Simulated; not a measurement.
# Ge: stress in a strained cell

Aim: deform Ge (equal xx and yy strain of -3 %) and compute stress, forces and field gradients with LAPW, PAW and all-electron datasets made for the crystal.

Method: DFT PBEsol, scalar-relativistic.

## Step 1: Starting point

The structure is hexagonal, space group P6_3/mmc (No. 194). Conventional cell: a = 3.998 Å, b = 3.998 Å, c = 6.599 Å, α = 90.00°, β = 90.00°, γ = 120.00°. Around Ge (site symmetry 3m) lie 4 Ge at 2.45 to 2.47 Å.

Structure file:

```cif
data_structure
_symmetry_space_group_name_H-M 'P6_3/mmc'
_symmetry_Int_Tables_number 194
_cell_length_a 3.9976
_cell_length_b 3.9976
_cell_length_c 6.5994
_cell_angle_alpha 90.000
_cell_angle_beta 90.000
_cell_angle_gamma 120.000
_cell_volume 91.33
loop_
_atom_site_label
_atom_site_type_symbol
_atom_site_symmetry_multiplicity
_atom_site_Wyckoff_symbol
_atom_site_fract_x
_atom_site_fract_y
_atom_site_fract_z
_atom_site_occupancy
Ge1 Ge 4 f 0.66667 0.33333 0.06290 1
```

The file gives the conventional cell by its symmetry; the runs use the cell typed in the input.

Atoms are numbered in the order of the input: Ge1, Ge2, Ge3, Ge4.

## Step 2: After the deformation

Space group P6_3/mmc before, P6_3/mmc after.

## Step 3: All-electron LAPW

File input.yaml:

```yaml
crystal:
  lattice:
    - [3.8776582678, 0.0, 0.0]
    - [-1.9388291339, 3.3581505672, 0.0]
    - [0.0, 0.0, 6.59937795]
  atoms:
    - { symbol: Ge, position: [0.6666666667, 0.3333333333, 0.06290125] }
    - { symbol: Ge, position: [0.3333333333, 0.6666666667, 0.56290125] }
    - { symbol: Ge, position: [0.6666666667, 0.3333333333, 0.43709875] }
    - { symbol: Ge, position: [0.3333333333, 0.6666666667, 0.93709875] }
kpoints:
  mp_grid: { grid: [11, 11, 6] }
  band_path:
    path:
      - [0.0, 0.0, 0.0]
      - [0.5, 0.0, 0.0]
      - [0.3333333333, 0.3333333333, 0.0]
      - [0.0, 0.0, 0.0]
      - [0.0, 0.0, 0.5]
      - [0.5, 0.0, 0.5]
      - [0.3333333333, 0.3333333333, 0.5]
      - [0.0, 0.0, 0.5]
      - [0.5, 0.0, 0.5]
    npoints: 5
scf:
  occupations: { method: fermi_dirac, width: 0.05 }
hamiltonian:
  xc: pbesol
  pseudopotentials: { kind: all_electron, lapw: { basis_error: 0.001 } }
output:
  forces: true
  stress: true
  eigenvalues: true
```

Run with:

```console
> dft run input.yaml --threads 1 --pin off --max-ram 6144MiB --backend cpu --events-out ev --progress --plain --runs-dir out
```

The log of the run:

```text
LAPW: plane waves up to 9.413 Å⁻¹, error target 1.0e-3 eV per atom; small_component_spin mean_spin; Ge in spheres of 1.194 Å, 22 of its electrons in bands, Dirac shells []
Engine: dft
Pseudopotentials: kind: all_electron
Pseudopotential: Ge, LAPW, valence charge 22, Koelling and Harmon's equation, gaussian nucleus
Functional definition: PBEsol
  exchange = pbesol_x
  correlation = pbesol_c
Crystal: 4 atoms, lattice volume = 85.936 Å³
Basis set: ecut = 337.58528250911615 eV, 1201 PW (Γ), exchange–correlation at level 2
Bands: 53, of which v1, the nominal top of the filled ones, is band 44 counted from 1 (43 counted from 0)
Symmetry: 24 space group operations
Space group: P63/mmc (ITA 194), of the structure as read, at distance tolerance 4.4e-5 Å
k-points: 64 of 726
Non-local potential: Ge, projectors of the file, none
Initial density: superposition of atomic densities (chi_scale 0.1, normalization cell)
Initial wavefunctions: plane waves of lowest kinetic energy (no species holds an atomic orbital)
Functional: x = pbesol(κ = 0.804, μ = 0.12345679012345678), c = pbesol(β = 0.046)
iter 1 solved again at ethr=1.03e-3 eV; its pass at ethr=1.00e-1 eV (dr2=9.02e-1 eV) is discarded
SCF iter   1: F=—  HF=-228299.457409 eV  |F-HF|=—  |Δ(HF+E_count)|=         —  Δρ=3.11e-2  dr2=9.06e-1  ethr=1.03e-3  ⟨swp⟩=2.0  Hψ=20880  notcnv=0
preconditioner: auto → Resta (q_TF=auto, 2.739 Å⁻¹)  ε∞=2.6  [insulator: Δε(μ)=0.319 eV  Ē_g=24.034 eV  σ=0.050 eV  W_gap=0.88  n_scr=34 (ndim 8)  ℏωp=30.0 eV  f_vac=0.064  D(μ)=0.03/eV (n_scr^D=0)  ε∞_Penn≈2.6]
SCF iter   2: F=—  HF=-228299.280435 eV  |F-HF|=—  |Δ(HF+E_count)|=   1.77e-1  Δρ=1.84e-2  dr2=3.61e-1  ethr=1.03e-3  ⟨swp⟩=2.0  Hψ=10033  notcnv=0
iter 3 solved again at ethr=8.45e-6 eV; its pass at ethr=4.10e-4 eV (dr2=7.43e-3 eV) is discarded
SCF iter   3: F=—  HF=-228299.239268 eV  |F-HF|=—  |Δ(HF+E_count)|=   4.12e-2  Δρ=2.50e-3  dr2=7.40e-3  ethr=8.45e-6  ⟨swp⟩=2.0  Hψ=16972  notcnv=0
SCF iter   4: F=—  HF=-228299.183889 eV  |F-HF|=—  |Δ(HF+E_count)|=   5.54e-2  Δρ=1.40e-3  dr2=1.99e-3  ethr=8.41e-6  ⟨swp⟩=2.0  Hψ=9483  notcnv=0
SCF iter   5: F=—  HF=-228299.184851 eV  |F-HF|=—  |Δ(HF+E_count)|=         —  Δρ=2.58e-4  dr2=8.49e-5  ethr=2.27e-6  ⟨swp⟩=3.0  Hψ=9810  notcnv=0
the basis was enlarged: its passes take 227.0 KiB over the memory plan, 1 of 1 planned eigensolver slots
SCF iter   6: F=—  HF=-228299.184960 eV  |F-HF|=—  |Δ(HF+E_count)|=   1.09e-4  Δρ=7.32e-5  dr2=5.64e-6  ethr=9.65e-8  ⟨swp⟩=3.0  Hψ=9967  notcnv=0
SCF iter   7: F=—  HF=-228299.184971 eV  |F-HF|=—  |Δ(HF+E_count)|=   1.05e-5  Δρ=1.54e-5  dr2=2.35e-7  ethr=6.41e-9  ⟨swp⟩=3.0  Hψ=10008  notcnv=0
SCF iter   8: F=-228299.184971 eV  HF=-228299.184971 eV  |F-HF|=2.73e-8  |Δ(HF+E_count)|=   1.27e-7  Δρ=4.51e-6  dr2=1.78e-8  ethr=2.68e-10  ⟨swp⟩=3.0  Hψ=9960  notcnv=0
SCF 1 converged in 8 iterations: F = -228299.184971 eV  dr2 = 1.78e-8
NSCF: frozen V_eff on 41 k-points
SCF converged after 8 iterations
Free energy (F): -228299.184971 eV
Harris-Foulkes:  -228299.184971 eV  (|F-HF|=2.73e-8)
Internal energy: -228299.183698 eV  (E = F + TS)
E sigma→0 (E₀):  -228299.184334 eV
Entropy (-TS):   -0.001273 eV (-0.318 meV/atom)
Fermi energy:    10.804508 eV
--- Per-component energies (eV) ---
  E_band       = -4113.352524
  E_kinetic    = 233069.965624
  E_xc         = -8514.130651
  E_electrostatic = -452855.018670  (all electrons and nuclei)
  E_smearing   = -0.001273  (= −TS)
  E_closure    = 0.000000  (closes the sum)
  E_atoms      = -228279.676078  (free atoms, spherical and without spin; not in F)
  Σ components = -228299.184971   (vs F -228299.184971, Δ=0.00e0)
  Basis errors (estimates in eV, not in F): energy 4.5e-4 per atom: plane waves 4.0e-4 (2.4e-4 summed), levels above the bands 5.7e-64, relativity 1.2e-8, radial functions 4.6e-5, core shells 6.3e-11; eigenvalues (radial functions only) 3.8e-7; not estimated: angular momenta, meshes, grids; target (lapw.basis_error) 1.0e-3; muffin-tin radii Ge 1.194 Å
--- Forces (eV/Å), atoms counted from 1 ---
  atom   1  Ge    -0.00000000    -0.00000000     0.35737067
  atom   2  Ge    -0.00000000     0.00000000     0.35737067
  atom   3  Ge     0.00000000    -0.00000000    -0.35737067
  atom   4  Ge     0.00000000     0.00000000    -0.35737067
  max |Σ_I F_I| component: 5.55e-17 eV/Å
--- Stress (GPa, compression-positive) ---
        6.848665      -0.000000      -0.000000
       -0.000000       6.848665      -0.000000
       -0.000000      -0.000000       0.652710
  P = ⅓ Tr σ = 4.7833 GPa (47.833 kbar)
--- Band table (eV; the first three rows and the last of 64) ---
  k-point 0: bands = ["-152.8225", "-152.8220", "-152.8198", "-152.8193", "-100.1412", "-100.1393", "-100.1343", "-100.1337", "-100.1337", "-100.1332", "-100.1332", "-100.1325", "-100.1207", "-100.1207", "-100.1202", "-100.1202", "-14.3123", "-14.3123", "-14.2737", "-14.2737", "-14.2350", "-14.2307", "-14.2307", "-14.2294", "-14.1792", "-14.1792", "-14.0204", "-14.0127", "-14.0098", "-14.0098", "-13.9715", "-13.9715", "-13.9596", "-13.9596", "-13.9226", "-13.9226", "-2.5822", "-0.5930", "2.8432", "9.2818", "9.2818", "10.4732", "10.8388", "10.8388", "11.0306", "11.0420", "13.1165", "13.1165", "13.3002", "15.3480", "15.3480", "16.8459", "18.2195"]
  k-point 1: bands = ["-152.8225", "-152.8221", "-152.8198", "-152.8193", "-100.1411", "-100.1395", "-100.1341", "-100.1337", "-100.1337", "-100.1333", "-100.1333", "-100.1326", "-100.1206", "-100.1206", "-100.1202", "-100.1202", "-14.3103", "-14.3103", "-14.2775", "-14.2775", "-14.2342", "-14.2293", "-14.2265", "-14.2265", "-14.1826", "-14.1826", "-14.0203", "-14.0136", "-14.0073", "-14.0073", "-13.9757", "-13.9757", "-13.9551", "-13.9551", "-13.9245", "-13.9245", "-2.4991", "-0.8414", "3.2679", "8.9532", "9.3547", "9.3547", "10.6711", "10.6711", "11.1153", "12.3235", "13.2855", "13.2855", "13.3289", "15.1591", "15.1591", "17.0835", "18.4729"]
  k-point 2: bands = ["-152.8224", "-152.8222", "-152.8196", "-152.8194", "-100.1408", "-100.1399", "-100.1337", "-100.1336", "-100.1336", "-100.1334", "-100.1334", "-100.1328", "-100.1205", "-100.1205", "-100.1203", "-100.1203", "-14.3045", "-14.3045", "-14.2862", "-14.2862", "-14.2324", "-14.2296", "-14.2163", "-14.2163", "-14.1917", "-14.1917", "-14.0196", "-14.0157", "-14.0007", "-14.0007", "-13.9834", "-13.9834", "-13.9468", "-13.9468", "-13.9299", "-13.9299", "-2.2533", "-1.3525", "4.3041", "7.2481", "9.5669", "9.5669", "10.2974", "10.2974", "11.3658", "12.2501", "13.6861", "13.6861", "14.7120", "14.7120", "14.7186", "17.5667", "18.1990"]
  k-point 63: bands = ["-152.8212", "-152.8212", "-152.8206", "-152.8206", "-100.1414", "-100.1414", "-100.1354", "-100.1354", "-100.1347", "-100.1347", "-100.1261", "-100.1261", "-100.1247", "-100.1247", "-100.1192", "-100.1192", "-14.3298", "-14.3298", "-14.2845", "-14.2845", "-14.2237", "-14.2237", "-14.1397", "-14.1397", "-14.1222", "-14.1222", "-14.0840", "-14.0840", "-14.0578", "-14.0578", "-14.0168", "-14.0168", "-13.9398", "-13.9398", "-13.8930", "-13.8930", "0.7585", "0.7585", "2.3180", "2.3180", "6.1242", "6.1242", "8.4189", "8.4189", "11.8185", "11.8185", "14.6367", "14.6367", "16.1939", "16.1939", "18.1540", "18.1540", "18.9125"]
```

It took 80 s on 1 thread of Intel Xeon Platinum 8375C at 2.90GHz (Ice Lake), shared host; peak memory 0.71 GiB.

Result: pressure 4.78 GPa; gap 0.07 eV; largest force 0.357 eV/Å.

## Step 4: PAW on the default files

File input.yaml:

```yaml
crystal:
  lattice:
    - [3.8776582678, 0.0, 0.0]
    - [-1.9388291339, 3.3581505672, 0.0]
    - [0.0, 0.0, 6.59937795]
  atoms:
    - { symbol: Ge, position: [0.6666666667, 0.3333333333, 0.06290125] }
    - { symbol: Ge, position: [0.3333333333, 0.6666666667, 0.56290125] }
    - { symbol: Ge, position: [0.6666666667, 0.3333333333, 0.43709875] }
    - { symbol: Ge, position: [0.3333333333, 0.6666666667, 0.93709875] }
kpoints:
  mp_grid: { grid: [11, 11, 6] }
scf:
  occupations: { method: fermi_dirac, width: 0.05 }
hamiltonian:
  xc: pbesol
  pseudopotentials: { kind: paw }
output:
  forces: true
  stress: true
  eigenvalues: true
  efg: { contact_densities: true }
```

Run with:

```console
> dft run input.yaml --threads 1 --pin off --max-ram 6144MiB --backend cpu --events-out ev --progress --plain --runs-dir out
```

The log of the run:

```text
Engine: dft
Pseudopotentials: kind: paw
Pseudopotential: Ge, paw, valence charge 14, recommended cutoff 420 eV (normal)
Functional definition: PBEsol
  exchange = pbesol_x
  correlation = pbesol_c
Crystal: 4 atoms, lattice volume = 85.936 Å³
Basis set: ecut = 420 eV, 1691 PW (Γ), exchange–correlation on 54×54×90 points (8 copies of the dense FFT grid, shifted against one another)
Bands: 34, of which v1, the nominal top of the filled ones, is band 28 counted from 1 (27 counted from 0)
Symmetry: 24 space group operations
Space group: P63/mmc (ITA 194), of the structure as read, at distance tolerance 4.4e-5 Å
k-points: 64 of 726
Non-local potential: Ge, projectors of the file, l = 0: 2, l = 1: 2, l = 2: 3, l = 3: 1
PAW form: soft (Blöchl's): semilocal exchange-correlation on the pseudo side does not see the compensation charge
PAW frozen core: Ge, regenerated for the run's functional, and the local potential with it (the file was generated under x = pbe(κ = 0.804, μ = 0.2195149727645171), c = pbe(β = 0.06672455060314922))
PAW one-centre angular grid: Ge, 590 points (default); XC on 64 Gauss nodes
Initial density: superposition of atomic densities (neutral atoms: chi_scale 0, normalization atom), corrected by the library's trained network
Initial wavefunctions: pseudopotential atomic-orbital guess
Functional: x = pbesol(κ = 0.804, μ = 0.12345679012345678), c = pbesol(β = 0.046)
SCF iter   1: F=—  HF=-17013.818953 eV  |F-HF|=—  |Δ(HF+E_count)|=         —  Δρ=2.04e-3  dr2=3.64e-3  ethr=1.77e-3  ⟨swp⟩=6.1  Hψ=8396  notcnv=0  defer=1
preconditioner: auto → Resta (q_TF=auto, 2.540 Å⁻¹)  ε∞=2.7  [insulator: Δε(μ)=0.168 eV  Ē_g=22.712 eV  σ=0.050 eV  W_gap=0.60  n_scr=22 (ndim 8)  ℏωp=30.0 eV  f_vac=0.055  D(μ)=0.13/eV (n_scr^D=0)  ε∞_Penn≈2.7]
SCF iter   2: F=—  HF=-17013.815523 eV  |F-HF|=—  |Δ(HF+E_count)|=   3.43e-3  Δρ=1.30e-3  dr2=1.32e-3  ethr=6.51e-6  ⟨swp⟩=2.2  Hψ=4477  notcnv=0  defer=2
SCF iter   3: F=—  HF=-17013.815608 eV  |F-HF|=—  |Δ(HF+E_count)|=   8.49e-5  Δρ=5.89e-4  dr2=1.36e-4  ethr=2.35e-6  ⟨swp⟩=2.0  Hψ=3911  notcnv=0  defer=3
SCF iter   4: F=—  HF=-17013.815434 eV  |F-HF|=—  |Δ(HF+E_count)|=   1.74e-4  Δρ=9.92e-5  dr2=1.25e-5  ethr=2.43e-7  ⟨swp⟩=2.0  Hψ=3911  notcnv=0  defer=3
SCF iter   5: F=—  HF=-17013.815391 eV  |F-HF|=—  |Δ(HF+E_count)|=   4.24e-5  Δρ=6.02e-5  dr2=2.49e-6  ethr=2.24e-8  ⟨swp⟩=2.0  Hψ=3911  notcnv=0  defer=3
SCF iter   6: F=—  HF=-17013.815393 eV  |F-HF|=—  |Δ(HF+E_count)|=   1.33e-6  Δρ=4.04e-5  dr2=6.80e-7  ethr=4.44e-9  ⟨swp⟩=3.0  Hψ=4013  notcnv=0  defer=3
SCF iter   7: F=—  HF=-17013.815393 eV  |F-HF|=—  |Δ(HF+E_count)|=   1.52e-7  Δρ=1.59e-5  dr2=9.52e-8  ethr=1.79e-10  ⟨swp⟩=4.9  Hψ=8934  notcnv=0
SCF iter   8: F=-17013.815392 eV  HF=-17013.815392 eV  |F-HF|=3.11e-9  |Δ(HF+E_count)|=   8.30e-8  Δρ=1.97e-6  dr2=1.45e-9  ethr=1.70e-10  ⟨swp⟩=4.0  Hψ=6221  notcnv=0
SCF 1 converged in 8 iterations: F = -17013.815392 eV  dr2 = 1.45e-9
SCF converged after 8 iterations
Free energy (F): -17013.815392 eV
Harris-Foulkes:  -17013.815392 eV  (|F-HF|=3.11e-9)
Internal energy: -17013.814103 eV  (E = F + TS)
E sigma→0 (E₀):  -17013.814748 eV
Entropy (-TS):   -0.001289 eV (-0.322 meV/atom)
Fermi energy:    9.313563 eV
--- Per-component energies (eV) ---
  E_band       = -570.989764
  E_kinetic    = 449.659167
  E_local      = -9752.073532  (includes V_loc(G=0)·N_el)
  E_nonlocal   = 1682.590280
  E_hartree    = 4282.798605
  E_xc         = -301.569271
  E_vxc        = -261.177558  (∫ρ·V_xc dr)
  E_paw        = -7917.751249  (= ΣΔE_a)
  E_vpaw       = -1255.582362  (= ΣTr[D̂ρ^β])
  E_aug_tail   = 0.001362  (compensation charges beyond the density's cutoff)
  E_ewald      = -5461.141210
  E_core_change = 3.671745  (= ΣΔE_core)
  E_smearing   = -0.001289  (= −TS)
  E_closure    = 0.000000  (closes the sum)
  Σ components = -17013.815392   (vs F -17013.815392, Δ=0.00e0)
--- Forces (eV/Å), atoms counted from 1 ---
  atom   1  Ge     0.00000000     0.00000000     0.35839727
  atom   2  Ge     0.00000000    -0.00000000     0.35839727
  atom   3  Ge    -0.00000000     0.00000000    -0.35839727
  atom   4  Ge    -0.00000000    -0.00000000    -0.35839727
  max |Σ_I F_I| component: 8.56e-17 eV/Å
--- Stress (GPa, compression-positive) ---
        6.856024      -0.000000      -0.000000
       -0.000000       6.856024       0.000000
       -0.000000       0.000000       0.652812
  P = ⅓ Tr σ = 4.7883 GPa (47.883 kbar)
--- PAW observables at the nuclei: V_zz in 10²¹ V/m², potentials from the cell's mean, atoms counted from 1 ---
  atom   1  Ge V_zz =    +2.949825   η = 0.0000   by run symmetry: allowed
            electrostatic potential = -4322.124140 V   contact ρ = 209846.674500 e/Å³
  atom   2  Ge V_zz =    +2.949825   η = 0.0000   by run symmetry: allowed
            electrostatic potential = -4322.124140 V   contact ρ = 209846.674500 e/Å³
  atom   3  Ge V_zz =    +2.949825   η = 0.0000   by run symmetry: allowed
            electrostatic potential = -4322.124140 V   contact ρ = 209846.674500 e/Å³
  atom   4  Ge V_zz =    +2.949825   η = 0.0000   by run symmetry: allowed
            electrostatic potential = -4322.124140 V   contact ρ = 209846.674500 e/Å³
--- Band table (eV; the first three rows and the last of 64) ---
  k-point 0: bands = ["-15.7995", "-15.7995", "-15.7608", "-15.7608", "-15.7225", "-15.7178", "-15.7178", "-15.7169", "-15.6662", "-15.6662", "-15.5080", "-15.5004", "-15.4968", "-15.4968", "-15.4588", "-15.4588", "-15.4466", "-15.4466", "-15.4099", "-15.4099", "-4.0726", "-2.0830", "1.3525", "7.7922", "7.7922", "8.9838", "9.3498", "9.3498", "9.5376", "9.5460", "11.6251", "11.6251", "11.8080", "13.8563"]
  k-point 1: bands = ["-15.7975", "-15.7975", "-15.7647", "-15.7647", "-15.7217", "-15.7169", "-15.7135", "-15.7135", "-15.6696", "-15.6696", "-15.5079", "-15.5012", "-15.4943", "-15.4943", "-15.4629", "-15.4629", "-15.4422", "-15.4422", "-15.4118", "-15.4118", "-3.9895", "-2.3315", "1.7772", "7.4619", "7.8651", "7.8651", "9.1820", "9.1820", "9.6222", "10.8285", "11.7942", "11.7942", "11.8375", "13.6676"]
  k-point 2: bands = ["-15.7917", "-15.7917", "-15.7734", "-15.7734", "-15.7200", "-15.7171", "-15.7033", "-15.7033", "-15.6787", "-15.6787", "-15.5072", "-15.5034", "-15.4877", "-15.4877", "-15.4705", "-15.4705", "-15.4340", "-15.4340", "-15.4173", "-15.4173", "-3.7437", "-2.8427", "2.8135", "5.7571", "8.0774", "8.0774", "8.8081", "8.8081", "9.8725", "10.7562", "12.1949", "12.1949", "13.2206", "13.2206"]
  k-point 63: bands = ["-15.8167", "-15.8167", "-15.7719", "-15.7719", "-15.7110", "-15.7110", "-15.6269", "-15.6269", "-15.6091", "-15.6091", "-15.5710", "-15.5710", "-15.5449", "-15.5449", "-15.5042", "-15.5042", "-15.4274", "-15.4274", "-15.3802", "-15.3802", "-0.7317", "-0.7317", "0.8278", "0.8278", "4.6342", "4.6342", "6.9287", "6.9287", "10.3264", "10.3264", "13.1461", "13.1461", "14.7015", "14.7015"]
```

It took 9.7 s on 1 thread of Intel Xeon Platinum 8375C at 2.90GHz (Ice Lake), shared host; peak memory 0.48 GiB.

Result: pressure 4.79 GPa; largest force 0.358 eV/Å; Vzz Ge1 2.95 (η = 0.00) (10²¹ V/m²).

(Part 1 of 2 ends here.)
